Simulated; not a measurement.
# Si: a line through a two-coordinate scan, part 2 of 2

How does the energy of Si (Fd-3m, No. 227; 2 atoms in the cell) vary with equal normal strain along x and y, at amplitude of mode 4 (503 cm⁻¹) = −0.048 Å?

DFT PBE, scalar-relativistic, plane waves, PAW. The steps go on from the part before.

### 8 Point (−0.048 Å, 2.67 %)

The input, input.yaml:

```yaml
crystal:
  lattice:
    - [0.0, 2.8079025453, 2.7348812168]
    - [2.8079025453, 0.0, 2.7348812168]
    - [2.8079025453, 2.8079025453, 0.0]
  atoms:
    - { symbol: Si, position: [0.5087755182, 0.4912244818, 0.4912244818] }
    - { symbol: Si, position: [0.7412244818, 0.7587755182, 0.7587755182] }
basis:
  ecutwfc: 420
kpoints:
  mp_grid: { grid: [8, 8, 8] }
hamiltonian:
  xc: pbe
  pseudopotentials: { kind: paw }
scf:
  occupations: { method: gaussian, width: 0.05 }
output:
  forces: true
  stress: true
  eigenvalues: true
  write_density: true
  write_potential: true
  elf: true
  volumetric_format: npy
```

On the command line:

```console
$ dft run input.yaml --threads 1 --pin off --max-ram 2048MiB --backend cpu --events-out ev --progress --plain --runs-dir out
```

Standard output:

```text
[... 29 lines left out ...]
SCF 1 converged in 6 iterations: F = -1271.523910 eV  dr2 = 3.06e-12
SCF converged after 6 iterations
Free energy (F): -1271.523910 eV
Harris-Foulkes:  -1271.523910 eV  (|F-HF|=5.46e-12)
Internal energy: -1271.523806 eV  (E = F + TS)
E sigma→0 (E₀):  -1271.523858 eV
Entropy (-TS):   -0.000103 eV (-0.052 meV/atom)
Fermi energy:    5.997621 eV
--- Per-component energies (eV) ---
  E_band       = 4.932581
  E_kinetic    = 78.537512
  E_local      = -59.474895  (includes V_loc(G=0)·N_el)
  E_nonlocal   = 51.179686
  E_hartree    = 15.820483
  E_xc         = -109.386619
  E_vxc        = -92.183999  (∫ρ·V_xc dr)
  E_paw        = -1025.339862  (= ΣΔE_a)
  E_vpaw       = -4.766709  (= ΣTr[D̂ρ^β])
  E_aug_tail   = 0.000013  (compensation charges beyond the density's cutoff)
  E_ewald      = -222.860124
  E_smearing   = -0.000103  (= −TS)
  E_closure    = 0.000000  (closes the sum)
  Σ components = -1271.523910   (vs F -1271.523910, Δ=0.00e0)
--- Forces (eV/Å), atoms counted from 1 ---
  atom   1  Si     1.14593962     0.00000000     0.00000000
  atom   2  Si    -1.14593962     0.00000000     0.00000000
  max |Σ_I F_I| component: 0.00e0 eV/Å
--- Stress (GPa, compression-positive) ---
       -4.954540       0.000000       0.000000
        0.000000      -4.522576      -2.522272
        0.000000      -2.522272      -2.196361
  P = ⅓ Tr σ = -3.8912 GPa (-38.912 kbar)
--- Band table (eV; the first three rows and the last of 150) ---
  k-point 0: bands = ["-6.0017", "5.0380", "5.4415", "5.9749", "7.7022", "7.9746", "8.0180", "8.2724"]
  k-point 1: bands = ["-5.8072", "3.6655", "5.0462", "5.6260", "7.8248", "8.1789", "8.5468", "9.5250"]
  k-point 2: bands = ["-5.2381", "1.4947", "4.5595", "5.1315", "7.3184", "8.7400", "9.2069", "11.7015"]
  k-point 149: bands = ["-2.0393", "-2.0393", "2.7119", "2.7119", "6.1727", "6.1727", "14.9634", "14.9634"]
```

Wall time 7.2 s (1 thread of Arm Neoverse N1, shared host); peak memory 0.32 GiB.

Axes a, b and c in the maps are those of this run's conventional cell (a, b, c = 5.470, 5.616, 3.920 Å).

Density in a lattice plane of the grid's cell (edges 5.62 and 3.92 Å, at 0.000 of the third edge), which holds Si.

Values in e/Å³, 8 rows by 12 columns:
```
0.03 0.05 0.09 0.19 0.37 0.45 0.27 0.29 0.26 0.12 0.05 0.03
0.06 0.12 0.22 0.35 0.47 0.47 0.35 0.22 0.12 0.06 0.04 0.04
0.12 0.26 0.29 0.27 0.45 0.37 0.19 0.09 0.05 0.03 0.03 0.05
0.16 0.34 0.21 0.05 0.27 0.31 0.14 0.06 0.03 0.02 0.03 0.06
0.12 0.26 0.29 0.27 0.45 0.37 0.19 0.09 0.05 0.03 0.03 0.05
0.06 0.12 0.22 0.35 0.47 0.47 0.35 0.22 0.12 0.06 0.04 0.04
0.03 0.05 0.09 0.19 0.37 0.45 0.27 0.29 0.26 0.12 0.05 0.03
0.02 0.03 0.06 0.14 0.31 0.27 0.05 0.21 0.34 0.16 0.06 0.03
```
Columns run along the first of these edges and rows up along the second, over one cell in 12 and 8 even steps from the bottom left corner. Atoms in the plane (fractional): Si at (0.51, 0.00), Si at (0.24, 0.50).

ELF in the same plane.

Ten even steps from ' ' (0.01) to '@' (0.94):
```
        ..--++##%%##**==--::--==**++==::..      
    ..::--++##%%@@@@@@##++----++++==--..        
  ..::--++**%%@@@@@@@@@@##**++====--..          
..--====++**##@@@@@@@@@@%%**++--::..            
--==++++----++##@@@@@@%%##++--::..            ..
==++**==--::--==**##%%##++--..              ..::
==****==--==++----**##**==::..              ..::
==++**==--::--==**##%%##++--..              ..::
--==++++----++##@@@@@@%%##++--::..            ..
..--====++**%%@@@@@@@@@@%%**++--::..            
  ..::--++**%%@@@@@@@@@@%%**++====--..          
    ..::--++##%%@@@@@@##++----++++==--..        
        ..--++##%%##**==--::--==**++==::..      
        ..::==**##**----++==--==****==::..      
```
Columns run along the first of these edges and rows up along the second, over one cell in 24 and 14 even steps from the bottom left corner. Atoms in the plane (fractional): Si at (0.51, 0.00), Si at (0.24, 0.50).

Both are smooth fields of the valence electrons: close to the nuclei they are not physical.

Outside the cores ELF peaks at 0.95 on the Si–Si line, 1.1 Å from Si.

Energy on the map's scale: 93 meV.

### 9 The run at (−0.048 Å, 4.00 %)

input.yaml: that of step 8 with these lines changed.

```diff
@@ -2,5 +2,5 @@
   lattice:
-    - [0.0, 2.8079025453, 2.7348812168]
-    - [2.8079025453, 0.0, 2.7348812168]
-    - [2.8079025453, 2.8079025453, 0.0]
+    - [0.0, 2.8442764655, 2.7348812168]
+    - [2.8442764655, 0.0, 2.7348812168]
+    - [2.8442764655, 2.8442764655, 0.0]
   atoms:
@@ -21,5 +21 @@
   eigenvalues: true
-  write_density: true
-  write_potential: true
-  elf: true
-  volumetric_format: npy
```

On the command line:

```console
$ dft run input.yaml --threads 1 --pin off --max-ram 2048MiB --backend cpu --events-out ev --progress --plain --runs-dir out
```

Standard output:

```text
[... 29 lines left out ...]
SCF 1 converged in 6 iterations: F = -1271.483279 eV  dr2 = 1.32e-11
SCF converged after 6 iterations
Free energy (F): -1271.483279 eV
Harris-Foulkes:  -1271.483279 eV  (|F-HF|=6.59e-12)
Internal energy: -1271.483129 eV  (E = F + TS)
E sigma→0 (E₀):  -1271.483204 eV
Entropy (-TS):   -0.000150 eV (-0.075 meV/atom)
Fermi energy:    5.735983 eV
--- Per-component energies (eV) ---
  E_band       = 3.487496
  E_kinetic    = 77.750744
  E_local      = -61.005591  (includes V_loc(G=0)·N_el)
  E_nonlocal   = 50.912906
  E_hartree    = 16.114933
  E_xc         = -109.032595
  E_vxc        = -91.715779  (∫ρ·V_xc dr)
  E_paw        = -1025.241866  (= ΣΔE_a)
  E_vpaw       = -4.684687  (= ΣTr[D̂ρ^β])
  E_aug_tail   = 0.000013  (compensation charges beyond the density's cutoff)
  E_ewald      = -220.981671
  E_smearing   = -0.000150  (= −TS)
  E_closure    = 0.000000  (closes the sum)
  Σ components = -1271.483279   (vs F -1271.483279, Δ=0.00e0)
--- Forces (eV/Å), atoms counted from 1 ---
  atom   1  Si     1.09309918     0.00000000     0.00000000
  atom   2  Si    -1.09309918     0.00000000     0.00000000
  max |Σ_I F_I| component: 0.00e0 eV/Å
--- Stress (GPa, compression-positive) ---
       -6.974111       0.000000       0.000000
        0.000000      -6.607817      -2.136692
        0.000000      -2.136692      -3.278380
  P = ⅓ Tr σ = -5.6201 GPa (-56.201 kbar)
--- Band table (eV; the first three rows and the last of 150) ---
  k-point 0: bands = ["-6.0874", "4.7935", "5.1666", "5.7469", "7.4258", "7.4536", "7.7604", "8.0147"]
  k-point 1: bands = ["-5.8970", "3.4155", "4.7813", "5.4053", "7.4695", "7.8972", "8.2836", "9.0996"]
  k-point 2: bands = ["-5.3404", "1.2801", "4.2971", "4.9274", "6.9705", "8.4699", "8.9309", "11.2495"]
  k-point 149: bands = ["-2.1746", "-2.1746", "2.4737", "2.4737", "5.9065", "5.9065", "14.4970", "14.4970"]
```

Run time: 5.3 s. Hardware: 1 thread of Arm Neoverse N1, shared host; peak memory 0.32 GiB.

On the map this point reads 133 meV.

### 10 What came out

This closing draws on all 2 parts.

```
equal normal strain along x and y (%)  step  energy (meV)  slope (meV per %)  pressure (GPa)  band gap on the k-mesh (eV)  largest force on an atom (eV/Å)
                                −4.00     3           158                −50             8.9                        0.000                             1.36
                                −2.67     4           103                −32             5.7                        0.000                             1.31
                                −1.33     5            71                −16             2.8                        0.000                             1.27
                                 0.00     6            60                 −1             0.3                        0.052                             1.24
                                 1.33     7            68                 12            −1.9                        0.111                             1.20
                                 2.67     8            93                 25            −3.9                        0.062                             1.15
                                 4.00     9           133                 36            −5.6                        0.000                             1.09
```

Energies count from the relaxed high-symmetry cell. Slopes come from the forces (and the stress, where the cell changes), not from differences of energies.

The lowest point of the line is at 0.00 %, 60 meV from the zero. Energies and slopes round the minimum, fitted together, put the minimum at 0.113 %, with a curvature of about 11 meV per %². The well is lopsided: two grid steps out, the energy rises by 43 meV towards smaller values and 33 meV towards larger ones. The highest point computed, at −4.00 %, lies 98 meV above the lowest. The gap on the mesh reads zero on part of the line; semilocal functionals close small gaps early. This is one cut through a surface in two coordinates; the map's lowest point lies off it. The gap on the mesh closes on part of the grid.
